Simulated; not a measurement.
# GaB4: a trial structure relaxed, part 2 of 3

The task: take a trial cell of GaB4 to zero force and stress.

DFT PBE, scalar-relativistic, plane waves, PAW. Earlier steps stand in the parts before.

**3. Coarse relaxation**

Contents of input.yaml:

```yaml
crystal:
  lattice:
    - [3.00185641, 0.0, 0.0]
    - [0.0063192, 3.67118576, 0.0]
    - [1.49430056, 1.21135692, 4.3182853]
  atoms:
    - { symbol: Ga, position: [0.5, 0.0, 0.5] }
    - { symbol: B, position: [0.88885403, 0.60727602, 0.708058] }
    - { symbol: B, position: [0.29268199, 0.206604, 0.88891202] }
    - { symbol: B, position: [0.70731801, 0.793396, 0.11108798] }
    - { symbol: B, position: [0.11114597, 0.39272398, 0.291942] }
basis:
  ecutwfc: 420
kpoints:
  mp_grid: { grid: [6, 6, 4] }
hamiltonian:
  xc: pbe
scf:
  occupations: { method: gaussian, width: 0.1 }
  lower_state_search: "off"
output:
  forces: true
  stress: true
  eigenvalues: true
relax:
  adjacent_minimum: "off"
  f_tol: 0.04
  max_steps: 70
  cell: { stress_tol: 0.4 }
```

The run is started by

```console
dft run input.yaml --threads 1 --pin off --max-ram 2560MiB --backend cpu --events-out ev --progress --plain --runs-dir out
```

The program printed:

```text
Warning: RAYON_NUM_THREADS=1 ignored (pool sized by the plan → 1); use --threads N
Engine: dft, aarch64-unknown-linux-gnu
Pseudopotentials: kind: paw
Pseudopotential: Ga, paw, valence charge 13, recommended cutoff 420 eV (normal), Ga.paw
Pseudopotential: B, paw, valence charge 3, recommended cutoff 420 eV (normal), B.paw
Functional definition: PBE
  parameter kappa = 0.804
  parameter beta = 0.06672455060314922
  exchange = pbe_x(kappa = kappa, mu = beta*pi^2/3)
  correlation = pbe_c(beta = beta)
Crystal: 5 atoms, lattice volume = 47.589 Å³
Basis set: ecut = 420 eV, 915 PW (Γ), exchange–correlation on 48×50×64 points (8 copies of the dense FFT grid, shifted against one another)
Bands: 18, of which v1, the nominal top of the filled ones, is band 13 counted from 1 (12 counted from 0)
Symmetry: 2 space group operations
Space group: P-1 (ITA 2), of the structure as read, at distance tolerance 3.6e-5 Å
k-points: 76 of 144
Non-local potential: Ga, projectors of the file, l = 0: 2, l = 1: 2, l = 2: 3, l = 3: 1
Non-local potential: B, projectors of the file, l = 0: 2, l = 1: 2, l = 2: 1
PAW form: soft (Blöchl's): semilocal exchange-correlation on the pseudo side does not see the compensation charge
PAW one-centre angular grid: Ga, 590 points (default); XC on 64 Gauss nodes
PAW one-centre angular grid: B, 110 points (default); XC on 64 Gauss nodes
Initial density: superposition of atomic densities (neutral atoms: chi_scale 0, normalization atom), corrected by the library's trained network
Initial wavefunctions: pseudopotential atomic-orbital guess
Functional: x = pbe(κ = 0.804, μ = 0.2195149727645171), c = pbe(β = 0.06672455060314922)
SCF iter   1: F=—  HF=-4399.531071 eV  |F-HF|=—  |Δ(HF+E_count)|=         —  Δρ=2.90e-3  dr2=3.36e-3  ethr=1.77e-3  ⟨swp⟩=5.1  Hψ=6209  notcnv=0
preconditioner: auto → Kerker (q_TF=auto, 2.451 Å⁻¹)  [metal: Δε(μ)=0.003 eV  Ē_g=12.585 eV  σ=0.100 eV  W_gap=0.01  n_scr=10 (ndim 8)  ℏωp=26.9 eV  f_vac=0.000  D(μ)=1.85/eV (n_scr^D=12)]
SCF iter   2: F=—  HF=-4399.530661 eV  |F-HF|=—  |Δ(HF+E_count)|=   4.10e-4  Δρ=1.48e-3  dr2=9.94e-4  ethr=1.34e-5  ⟨swp⟩=2.1  Hψ=2717  notcnv=0
SCF iter   3: F=—  HF=-4399.530734 eV  |F-HF|=—  |Δ(HF+E_count)|=   7.32e-5  Δρ=6.95e-4  dr2=1.64e-4  ethr=3.97e-6  ⟨swp⟩=2.4  Hψ=2256  notcnv=0
SCF iter   4: F=—  HF=-4399.530699 eV  |F-HF|=—  |Δ(HF+E_count)|=   3.43e-5  Δρ=1.11e-4  dr2=5.52e-6  ethr=6.55e-7  ⟨swp⟩=2.8  Hψ=2239  notcnv=0
SCF iter   5: F=—  HF=-4399.530690 eV  |F-HF|=—  |Δ(HF+E_count)|=   9.31e-6  Δρ=4.39e-5  dr2=8.83e-7  ethr=2.21e-8  ⟨swp⟩=2.3  Hψ=2169  notcnv=0
SCF iter   6: F=-4399.530690 eV  HF=-4399.530690 eV  |F-HF|=2.77e-8  |Δ(HF+E_count)|=   1.58e-7  Δρ=1.17e-5  dr2=5.24e-8  ethr=4.00e-10  ⟨swp⟩=4.6  Hψ=5770  notcnv=0
SCF 1 converged in 6 iterations: F = -4399.530690 eV  dr2 = 5.24e-8
relax step   1: F+E_penalty+E_count = -4399.53069025 eV  Δ(F+E_penalty+E_count) = +0.000e0 eV  max|allowed force component| = 2.615e0 eV/Å  Δτ_max = 0.0000 Å  P = -7.089 GPa  Ω = 47.589 Å³  (6 SCF iters, dr2 threshold 1.00e-7 eV, accepted)
Crystal: 5 atoms, lattice volume = 43.145 Å³
Basis set: ecut = 420 eV, 835 PW (Γ), exchange–correlation on 48×50×64 points (8 copies of the dense FFT grid, shifted against one another)
Initial density: handed on by an earlier stage of this run
Initial wavefunctions: those handed on with the density
iter 1 solved again at ethr=2.97e-3 eV; its pass at ethr=3.10e-3 eV (dr2=7.43e-1 eV) is discarded
SCF iter   1: F=—  HF=-4401.714032 eV  |F-HF|=—  |Δ(HF+E_count)|=         —  Δρ=3.11e-2  dr2=7.44e-1  ethr=2.97e-3  ⟨swp⟩=1.0  Hψ=9178  notcnv=0
preconditioner: auto → Kerker (q_TF=auto, 2.491 Å⁻¹)  [metal: Δε(μ)=0.036 eV  Ē_g=13.171 eV  σ=0.100 eV  W_gap=0.20  n_scr=10 (ndim 8)  ℏωp=28.3 eV  f_vac=0.000  D(μ)=1.40/eV (n_scr^D=10)]
SCF iter   2: F=—  HF=-4401.564174 eV  |F-HF|=—  |Δ(HF+E_count)|=   1.50e-1  Δρ=1.79e-2  dr2=2.53e-1  ethr=2.97e-3  ⟨swp⟩=2.0  Hψ=1764  notcnv=0
SCF iter   3: F=—  HF=-4401.491012 eV  |F-HF|=—  |Δ(HF+E_count)|=   7.32e-2  Δρ=4.29e-3  dr2=6.08e-3  ethr=1.01e-3  ⟨swp⟩=3.0  Hψ=2722  notcnv=0  defer=6
SCF iter   4: F=—  HF=-4401.486723 eV  |F-HF|=—  |Δ(HF+E_count)|=   4.29e-3  Δρ=1.28e-3  dr2=5.27e-4  ethr=2.43e-5  ⟨swp⟩=2.2  Hψ=2829  notcnv=0  defer=14
SCF iter   5: F=—  HF=-4401.486571 eV  |F-HF|=—  |Δ(HF+E_count)|=   1.52e-4  Δρ=3.70e-4  dr2=5.94e-5  ethr=2.11e-6  ⟨swp⟩=2.8  Hψ=2246  notcnv=0  defer=14
SCF iter   6: F=—  HF=-4401.486566 eV  |F-HF|=—  |Δ(HF+E_count)|=   4.39e-6  Δρ=7.35e-5  dr2=2.00e-6  ethr=2.38e-7  ⟨swp⟩=3.0  Hψ=2318  notcnv=0  defer=14
SCF iter   7: F=-4401.486566 eV  HF=-4401.486566 eV  |F-HF|=4.50e-9  |Δ(HF+E_count)|=   1.51e-7  Δρ=1.64e-5  dr2=9.37e-8  ethr=2.00e-9  ⟨swp⟩=6.9  Hψ=6993  notcnv=0
SCF 2 converged in 7 iterations: F = -4401.486566 eV  dr2 = 9.37e-8
relax step   2: F+E_penalty+E_count = -4401.48656630 eV  Δ(F+E_penalty+E_count) = -1.956e0 eV  max|allowed force component| = 2.269e0 eV/Å  Δτ_max = 0.1988 Å  P = -1.630 GPa  Ω = 43.145 Å³  energy of the carried Pulay correction = +5.882e-3 eV  (7 SCF iters, dr2 threshold 5.00e-7 eV, accepted)
Crystal: 5 atoms, lattice volume = 41.861 Å³
Basis set: ecut = 420 eV, 819 PW (Γ), exchange–correlation on 48×50×64 points (8 copies of the dense FFT grid, shifted against one another)
iter 1 solved again at ethr=1.48e-3 eV; its pass at ethr=3.10e-3 eV (dr2=3.69e-1 eV) is discarded
SCF iter   1: F=—  HF=-4402.741839 eV  |F-HF|=—  |Δ(HF+E_count)|=         —  Δρ=2.49e-2  dr2=3.69e-1  ethr=1.48e-3  ⟨swp⟩=1.0  Hψ=8809  notcnv=0
preconditioner: auto → Kerker (q_TF=auto, 2.504 Å⁻¹)  [metal: Δε(μ)=0.015 eV  Ē_g=13.815 eV  σ=0.100 eV  W_gap=0.08  n_scr=10 (ndim 8)  ℏωp=28.7 eV  f_vac=0.000  D(μ)=1.14/eV (n_scr^D=6)]
SCF iter   2: F=—  HF=-4402.668889 eV  |F-HF|=—  |Δ(HF+E_count)|=   7.29e-2  Δρ=1.39e-2  dr2=1.21e-1  ethr=1.48e-3  ⟨swp⟩=2.0  Hψ=1695  notcnv=0
SCF iter   3: F=—  HF=-4402.633961 eV  |F-HF|=—  |Δ(HF+E_count)|=   3.49e-2  Δρ=2.42e-3  dr2=1.76e-3  ethr=4.85e-4  ⟨swp⟩=2.5  Hψ=2424  notcnv=0
SCF iter   4: F=—  HF=-4402.633111 eV  |F-HF|=—  |Δ(HF+E_count)|=   8.50e-4  Δρ=7.58e-4  dr2=1.77e-4  ethr=7.05e-6  ⟨swp⟩=2.1  Hψ=2499  notcnv=0
SCF iter   5: F=—  HF=-4402.632938 eV  |F-HF|=—  |Δ(HF+E_count)|=   1.73e-4  Δρ=3.25e-4  dr2=3.80e-5  ethr=7.07e-7  ⟨swp⟩=2.0  Hψ=1737  notcnv=0
SCF iter   6: F=—  HF=-4402.632920 eV  |F-HF|=—  |Δ(HF+E_count)|=   1.76e-5  Δρ=7.09e-5  dr2=1.74e-6  ethr=1.52e-7  ⟨swp⟩=2.4  Hψ=2254  notcnv=0
SCF iter   7: F=-4402.632920 eV  HF=-4402.632920 eV  |F-HF|=4.70e-9  |Δ(HF+E_count)|=   3.21e-7  Δρ=1.10e-5  dr2=3.86e-8  ethr=2.00e-9  ⟨swp⟩=6.1  Hψ=6762  notcnv=0
SCF 3 converged in 7 iterations: F = -4402.632920 eV  dr2 = 3.86e-8
relax step   3: F+E_penalty+E_count = -4402.63291961 eV  Δ(F+E_penalty+E_count) = -1.146e0 eV  max|allowed force component| = 1.145e0 eV/Å  Δτ_max = 0.1976 Å  P = -1.814 GPa  Ω = 41.861 Å³  energy of the carried Pulay correction = +7.691e-3 eV  (7 SCF iters, dr2 threshold 5.00e-7 eV, accepted)
[... from here on, the SCF cycles and remarks between the steps are left out ...]
relax step   4: F+E_penalty+E_count = -4403.19019485 eV  Δ(F+E_penalty+E_count) = -5.573e-1 eV  max|allowed force component| = 3.105e-1 eV/Å  Δτ_max = 0.1718 Å  P = +0.324 GPa  Ω = 40.171 Å³  energy of the carried Pulay correction = +1.015e-2 eV  (7 SCF iters, dr2 threshold 5.00e-7 eV, accepted)
relax step   5: F+E_penalty+E_count = -4403.50151140 eV  Δ(F+E_penalty+E_count) = -3.113e-1 eV  max|allowed force component| = 5.252e-1 eV/Å  Δτ_max = 0.0754 Å  P = +1.367 GPa  Ω = 39.488 Å³  energy of the carried Pulay correction = +1.118e-2 eV  (7 SCF iters, dr2 threshold 5.00e-7 eV, accepted)
relax step   6: F+E_penalty+E_count = -4403.50219432 eV  Δ(F+E_penalty+E_count) = -6.829e-4 eV  max|allowed force component| = 6.423e-1 eV/Å  Δτ_max = 0.0816 Å  P = +5.091 GPa  Ω = 39.110 Å³  energy of the carried Pulay correction = +1.175e-2 eV  (8 SCF iters, dr2 threshold 5.00e-7 eV, accepted)
relax step   7: F+E_penalty+E_count = -4403.63649116 eV  Δ(F+E_penalty+E_count) = -1.343e-1 eV  max|allowed force component| = 1.305e-1 eV/Å  Δτ_max = 0.0519 Å  P = -2.520 GPa  Ω = 40.466 Å³  energy of the carried Pulay correction = +9.716e-3 eV  (7 SCF iters, dr2 threshold 5.00e-7 eV, accepted)
relax step   8: F+E_penalty+E_count = -4403.64694472 eV  Δ(F+E_penalty+E_count) = -1.045e-2 eV  max|allowed force component| = 4.742e-2 eV/Å  Δτ_max = 0.0112 Å  P = -0.463 GPa  Ω = 40.098 Å³  energy of the carried Pulay correction = +1.026e-2 eV  (5 SCF iters, dr2 threshold 5.00e-7 eV, accepted)
relax step   9: F+E_penalty+E_count = -4403.64881524 eV  Δ(F+E_penalty+E_count) = -1.871e-3 eV  max|allowed force component| = 5.794e-2 eV/Å  Δτ_max = 0.0186 Å  P = -0.217 GPa  Ω = 40.069 Å³  energy of the carried Pulay correction = +1.030e-2 eV  (5 SCF iters, dr2 threshold 5.00e-7 eV, accepted)
relax step  10: F+E_penalty+E_count = -4403.71186192 eV  Δ(F+E_penalty+E_count) = -6.305e-2 eV  max|allowed force component| = 4.080e-1 eV/Å  Δτ_max = 0.1945 Å  P = +3.907 GPa  Ω = 39.612 Å³  energy of the carried Pulay correction = +1.099e-2 eV  (7 SCF iters, dr2 threshold 5.00e-7 eV, accepted)
relax step  11: F+E_penalty+E_count = -4403.69270291 eV  Δ(F+E_penalty+E_count) = +1.916e-2 eV  max|allowed force component| = 1.438e0 eV/Å  Δτ_max = 0.1953 Å  P = +9.383 GPa  Ω = 39.687 Å³  energy of the carried Pulay correction = +1.088e-2 eV  (7 SCF iters, dr2 threshold 5.00e-7 eV, rejected (line search))
relax step  12: F+E_penalty+E_count = -4403.82180042 eV  Δ(F+E_penalty+E_count) = -1.099e-1 eV  max|allowed force component| = 3.050e-1 eV/Å  Δτ_max = 0.0567 Å  P = +1.792 GPa  Ω = 40.234 Å³  energy of the carried Pulay correction = +1.006e-2 eV  (9 SCF iters, accepted)
relax step  13: F+E_penalty+E_count = -4403.91163316 eV  Δ(F+E_penalty+E_count) = -8.983e-2 eV  max|allowed force component| = 2.031e-1 eV/Å  Δτ_max = 0.0646 Å  P = +1.367 GPa  Ω = 40.642 Å³  energy of the carried Pulay correction = +9.458e-3 eV  (7 SCF iters, dr2 threshold 5.00e-7 eV, accepted)
relax step  14: F+E_penalty+E_count = -4403.97688755 eV  Δ(F+E_penalty+E_count) = -6.525e-2 eV  max|allowed force component| = 2.325e-1 eV/Å  Δτ_max = 0.0863 Å  P = +0.296 GPa  Ω = 41.424 Å³  energy of the carried Pulay correction = +8.319e-3 eV  (7 SCF iters, dr2 threshold 5.00e-7 eV, accepted)
relax step  15: F+E_penalty+E_count = -4404.03021598 eV  Δ(F+E_penalty+E_count) = -5.333e-2 eV  max|allowed force component| = 3.823e-1 eV/Å  Δτ_max = 0.0717 Å  P = +2.072 GPa  Ω = 41.059 Å³  energy of the carried Pulay correction = +8.847e-3 eV  (8 SCF iters, dr2 threshold 5.00e-7 eV, accepted)
relax step  16: F+E_penalty+E_count = -4404.06360435 eV  Δ(F+E_penalty+E_count) = -3.339e-2 eV  max|allowed force component| = 2.506e-1 eV/Å  Δτ_max = 0.0315 Å  P = -1.245 GPa  Ω = 41.853 Å³  energy of the carried Pulay correction = +7.703e-3 eV  (6 SCF iters, dr2 threshold 5.00e-7 eV, accepted)
relax step  17: F+E_penalty+E_count = -4404.07673051 eV  Δ(F+E_penalty+E_count) = -1.313e-2 eV  max|allowed force component| = 2.826e-1 eV/Å  Δτ_max = 0.0326 Å  P = -2.314 GPa  Ω = 41.801 Å³  energy of the carried Pulay correction = +7.777e-3 eV  (7 SCF iters, dr2 threshold 5.00e-7 eV, accepted)
relax step  18: F+E_penalty+E_count = -4404.07609404 eV  Δ(F+E_penalty+E_count) = +6.365e-4 eV  max|allowed force component| = 1.089e-1 eV/Å  Δτ_max = 0.0455 Å  P = +2.229 GPa  Ω = 41.000 Å³  energy of the carried Pulay correction = +8.933e-3 eV  (7 SCF iters, dr2 threshold 5.00e-7 eV, rejected (line search))
relax step  19: F+E_penalty+E_count = -4404.09297375 eV  Δ(F+E_penalty+E_count) = -1.624e-2 eV  max|allowed force component| = 4.894e-2 eV/Å  Δτ_max = 0.0257 Å  P = +0.056 GPa  Ω = 41.344 Å³  energy of the carried Pulay correction = +8.435e-3 eV  (8 SCF iters, accepted)
relax step  20: F+E_penalty+E_count = -4404.09372641 eV  Δ(F+E_penalty+E_count) = -7.527e-4 eV  max|allowed force component| = 2.912e-2 eV/Å  Δτ_max = 0.0042 Å  P = +0.155 GPa  Ω = 41.325 Å³  energy of the carried Pulay correction = +8.462e-3 eV  (6 SCF iters, dr2 threshold 5.00e-7 eV, accepted)
relax step  21: F+E_penalty+E_count = -4404.09402922 eV  Δ(F+E_penalty+E_count) = -3.028e-4 eV  max|allowed force component| = 2.505e-2 eV/Å  Δτ_max = 0.0052 Å  P = -0.004 GPa  Ω = 41.333 Å³  energy of the carried Pulay correction = +8.450e-3 eV  (6 SCF iters, dr2 threshold 5.00e-7 eV, accepted)
relax step  22: F+E_penalty+E_count = -4404.10939890 eV  Δ(F+E_penalty+E_count) = -1.537e-2 eV  max|allowed force component| = 2.021e-2 eV/Å  Δτ_max = 0.0000 Å  P = +0.365 GPa  Ω = 41.333 Å³  stress off target by 1.33e0 GPa  SCF on the basis re-selected at this cell (its energy is not comparable with the rows above)  (6 SCF iters)
relax step  23: F+E_penalty+E_count = -4404.11004590 eV  Δ(F+E_penalty+E_count) = -6.470e-4 eV  max|allowed force component| = 3.050e-2 eV/Å  Δτ_max = 0.0053 Å  P = +0.194 GPa  Ω = 41.415 Å³  energy of the carried Pulay correction = -1.406e-4 eV  (6 SCF iters, dr2 threshold 5.00e-7 eV, accepted)
relax step  24: F+E_penalty+E_count = -4404.11008448 eV  Δ(F+E_penalty+E_count) = -3.858e-5 eV  max|allowed force component| = 4.973e-3 eV/Å  Δτ_max = 0.0021 Å  P = -0.072 GPa  Ω = 41.474 Å³  energy of the carried Pulay correction = -2.429e-4 eV  (6 SCF iters, dr2 threshold 4.81e-7 eV, accepted)
iter 1 solved again at ethr=1.04e-7 eV; its pass at ethr=3.10e-3 eV (dr2=2.60e-5 eV) is discarded
SCF iter   1: F=—  HF=-4404.110305 eV  |F-HF|=—  |Δ(HF+E_count)|=         —  Δρ=1.41e-4  dr2=1.79e-7  ethr=1.04e-7  ⟨swp⟩=2.9  Hψ=9899  notcnv=0
preconditioner: auto → none  [insulator: Δε(μ)=0.168 eV  Ē_g=14.629 eV  σ=0.100 eV  W_gap=0.69  n_scr=10 (ndim 8)  ℏωp=28.8 eV  f_vac=0.000  D(μ)=0.31/eV (n_scr^D=0)  ε∞_Penn≈4.9]
SCF iter   2: F=—  HF=-4404.110322 eV  |F-HF|=—  |Δ(HF+E_count)|=   1.66e-5  Δρ=7.05e-5  dr2=4.73e-8  ethr=7.16e-10  ⟨swp⟩=2.0  Hψ=1880  notcnv=0
SCF iter   3: F=—  HF=-4404.110328 eV  |F-HF|=—  |Δ(HF+E_count)|=   6.35e-6  Δρ=5.24e-6  dr2=3.98e-9  ethr=1.89e-10  ⟨swp⟩=2.1  Hψ=1833  notcnv=0
iter 4 did not close the SCF: its close was put off for the readings that it lacked (scf_convergence_deferred on its scf_iter line)
SCF iter   4: F=-4404.110328 eV  HF=-4404.110328 eV  |F-HF|=9.09e-13  |Δ(HF+E_count)|=   1.16e-8  Δρ=2.89e-7  dr2=1.73e-11  ethr=1.59e-11  ⟨swp⟩=2.0  Hψ=2269  notcnv=0
iter 5 did not close the SCF: its close was put off for the readings that it lacked (scf_convergence_deferred on its scf_iter line)
SCF iter   5: F=-4404.110328 eV  HF=-4404.110328 eV  |F-HF|=1.82e-12  |Δ(HF+E_count)|=  9.09e-13  Δρ=6.84e-8  dr2=5.92e-13  ethr=1.00e-12  ⟨swp⟩=1.0  Hψ=1368  notcnv=0
iter 6 did not close the SCF: its close was put off for the readings that it lacked (scf_convergence_deferred on its scf_iter line)
SCF iter   6: F=-4404.110328 eV  HF=-4404.110328 eV  |F-HF|=9.09e-13  |Δ(HF+E_count)|=  1.82e-12  Δρ=1.68e-8  dr2=7.71e-14  ethr=1.00e-12  ⟨swp⟩=1.0  Hψ=1368  notcnv=0
iter 7 did not close the SCF: its close was put off for the readings that it lacked (scf_convergence_deferred on its scf_iter line)
SCF iter   7: F=-4404.110328 eV  HF=-4404.110328 eV  |F-HF|=9.09e-13  |Δ(HF+E_count)|=    0.00e0  Δρ=4.43e-9  dr2=1.96e-15  ethr=1.00e-12  ⟨swp⟩=1.0  Hψ=1368  notcnv=0
SCF iter   8: F=-4404.110328 eV  HF=-4404.110328 eV  |F-HF|=1.82e-12  |Δ(HF+E_count)|=  9.09e-13  Δρ=5.46e-10  dr2=1.55e-16  ethr=1.00e-12  ⟨swp⟩=1.0  Hψ=3040  notcnv=0
SCF 25 converged in 8 iterations: F = -4404.110328 eV  dr2 = 1.55e-16
relax step  25: F+E_penalty+E_count = -4404.11032815 eV  Δ(F+E_penalty+E_count) = -2.437e-4 eV  max|allowed force component| = 4.957e-3 eV/Å  Δτ_max = 0.0000 Å  P = -0.065 GPa  Ω = 41.474 Å³  stress off target by 1.65e-1 GPa  SCF on the basis re-selected at this cell (its energy is not comparable with the rows above)  (8 SCF iters)
basis re-selected at this cell: Δ(F+E_penalty+E_count) = -2.437e-4 eV, ΔP = +0.006 GPa vs the last step (what re-selecting the basis moved, of the pressure what is left beyond the Pulay correction that the steps carried, after the strain that the cell walked since its last selection, with what the two solves' SCF thresholds leave and, on support functions, any second-order correction that the steps lacked; it is no measure of the basis error at this ecutwfc). This SCF's stress stands 1.65e-1 GPa from its target on what of the cell is left free (relax.cell.stress_tol is 4.00e-1 GPa) and its largest allowed force component is 4.96e-3 eV/Å (relax.f_tol is 4.00e-2 eV/Å): within both
SCF converged after 8 iterations
Free energy (F): -4404.110328 eV
Harris-Foulkes:  -4404.110328 eV  (|F-HF|=1.82e-12)
Internal energy: -4404.108761 eV  (E = F + TS)
E sigma→0 (E₀):  -4404.109544 eV
Entropy (-TS):   -0.001568 eV (-0.314 meV/atom)
Fermi energy:    11.825290 eV
--- Per-component energies (eV) ---
  E_band       = 47.238946
  E_kinetic    = 309.833966
  E_local      = -1930.451586  (includes V_loc(G=0)·N_el)
  E_nonlocal   = 472.126544
  E_hartree    = 915.641661
  E_xc         = -197.640382
  E_vxc        = -210.853781  (∫ρ·V_xc dr)
  E_paw        = -2304.787692  (= ΣΔE_a)
  E_vpaw       = -424.699395  (= ΣTr[D̂ρ^β])
  E_aug_tail   = -0.000124  (compensation charges beyond the density's cutoff)
  E_ewald      = -1668.831147
  E_smearing   = -0.001568  (= −TS)
  E_closure    = -0.000000  (closes the sum)
  Σ components = -4404.110328   (vs F -4404.110328, Δ=0.00e0)
--- Forces (eV/Å), atoms counted from 1 ---
  atom   1  Ga     0.00000000     0.00000000     0.00000000
  atom   2  B      0.00035192     0.00159483    -0.00495704
  atom   3  B      0.00479416     0.00386381    -0.00039229
  atom   4  B     -0.00479416    -0.00386381     0.00039229
  atom   5  B     -0.00035192    -0.00159483     0.00495704
  max |Σ_I F_I| component: 1.63e-19 eV/Å
--- Stress (GPa, compression-positive) ---
       -0.092185      -0.048954       0.034742
       -0.048954      -0.119854       0.022005
        0.034742       0.022005       0.015915
  P = ⅓ Tr σ = -0.0654 GPa (-0.654 kbar)
--- Band table (eV; the first three rows and the last of 76) ---
  k-point 0: bands = ["-3.8320", "-3.6489", "-3.5671", "-3.5511", "-3.4493", "-3.3387", "3.6865", "3.7093", "7.9200", "8.1449", "9.5202", "9.7136", "13.3513", "14.2114", "14.3395", "15.6163", "17.6373", "19.5877"]
  k-point 1: bands = ["-3.6925", "-3.6275", "-3.5459", "-3.5194", "-3.4482", "-3.0748", "0.6129", "6.6838", "7.9661", "8.5284", "9.3646", "10.2987", "12.2725", "14.2029", "15.1342", "16.5831", "17.6360", "19.0433"]
  k-point 2: bands = ["-3.6698", "-3.6151", "-3.5401", "-3.4838", "-3.4467", "-1.9695", "-1.4602", "6.8584", "8.2950", "9.4650", "10.2330", "11.0597", "11.3865", "14.5088", "14.5720", "16.6752", "17.3634", "18.5185"]
  k-point 75: bands = ["-3.8013", "-3.6560", "-3.5976", "-3.4526", "-3.3607", "1.4235", "2.4569", "4.2349", "4.8392", "5.2443", "5.5430", "9.2948", "10.3981", "12.7610", "13.9321", "16.2367", "16.9794", "20.9058"]
--- Relaxed structure (23 steps of the walk, 21 accepted, 2 SCFs on fresh bases) ---
  F+E_penalty+E_count = -4404.11032815 eV   max|allowed force component| = 4.957e-3 eV/Å   (the final SCF, on the basis selected at the relaxed cell)
  cell:  # Å, volume = 41.4740 Å³
    - [3.2760766509152077, -0.21674383373067033, 0.33954116877458773]
    - [-0.2581751378265895, 3.079986649397704, 0.04624227069130591]
    - [2.031784281471566, 0.9620924098258065, 4.369928203314288]
  atoms:
    - { symbol: Ga, position: [0.49999999999999983, 2.7755575615628914e-17, 0.49999999999999994] }
    - { symbol: B, position: [0.8268904941462827, 0.47109104444794975, 0.715128917926514] }
    - { symbol: B, position: [0.23271453155143063, 0.10004411152645076, 1.059000546010063] }
    - { symbol: B, position: [0.7672854684485696, 0.8999558884735497, -0.05900054601006349] }
    - { symbol: B, position: [0.17310950585371646, 0.5289089555520503, 0.284871082073486] }
```

Run time: 2.1 min. Hardware: 1 thread of Arm Neoverse V2, shared host; peak memory 0.36 GiB.

The steps of the relaxation:

```csv
step,energy from step 1 (eV/cell),largest force component (eV/Å),pressure (GPa),volume (Å³)
1,0.0000,2.6147,-7.09,47.59
2,-1.9559,2.2692,-1.63,43.15
3,-3.1022,1.1449,-1.81,41.86
4,-3.6595,0.3105,0.32,40.17
5,-3.9708,0.5252,1.37,39.49
6,-3.9715,0.6423,5.09,39.11
7,-4.1058,0.1305,-2.52,40.47
8,-4.1163,0.0474,-0.46,40.10
9,-4.1181,0.0579,-0.22,40.07
10,-4.1812,0.4080,3.91,39.61
11,-4.1620,1.4384,9.38,39.69
12,-4.2911,0.3050,1.79,40.23
13,-4.3809,0.2031,1.37,40.64
14,-4.4462,0.2325,0.30,41.42
15,-4.4995,0.3823,2.07,41.06
16,-4.5329,0.2506,-1.25,41.85
17,-4.5460,0.2826,-2.31,41.80
18,-4.5454,0.1089,2.23,41.00
19,-4.5623,0.0489,0.06,41.34
20,-4.5630,0.0291,0.16,41.33
21,-4.5633,0.0251,0.00,41.33
22,-4.5787,0.0202,0.36,41.33
23,-4.5794,0.0305,0.19,41.41
24,-4.5794,0.0050,-0.07,41.47
25,-4.5796,0.0050,-0.07,41.47
```

Step 1 is the start. Steps 22, 25 each repeat the geometry before them on a plane-wave basis chosen anew, so the energy can jump there without any move. Steps 11, 18 were tried and not accepted.

|  | before | after | change |
| --- | --- | --- | --- |
| a (Å) | 3.002 | 3.301 | +10.0 % |
| b (Å) | 3.671 | 3.091 | -15.8 % |
| c (Å) | 4.727 | 4.914 | +4.0 % |
| α (°) | 75.12 | 79.99 | +6.5 % |
| β (°) | 71.57 | 60.73 | -15.2 % |
| γ (°) | 89.90 | 98.44 | +9.5 % |
| volume (Å³/atom) | 9.52 | 8.29 | -12.8 % |
| shortest distance (Å) | 2.082 | 1.804 | -13.3 % |
| space group (0.01 Å) | P-1 | P-1 | same |

Forces and stress were held to the start's 2 operations: a distortion of lower symmetry was not tested.

[end of part 2 of 3]
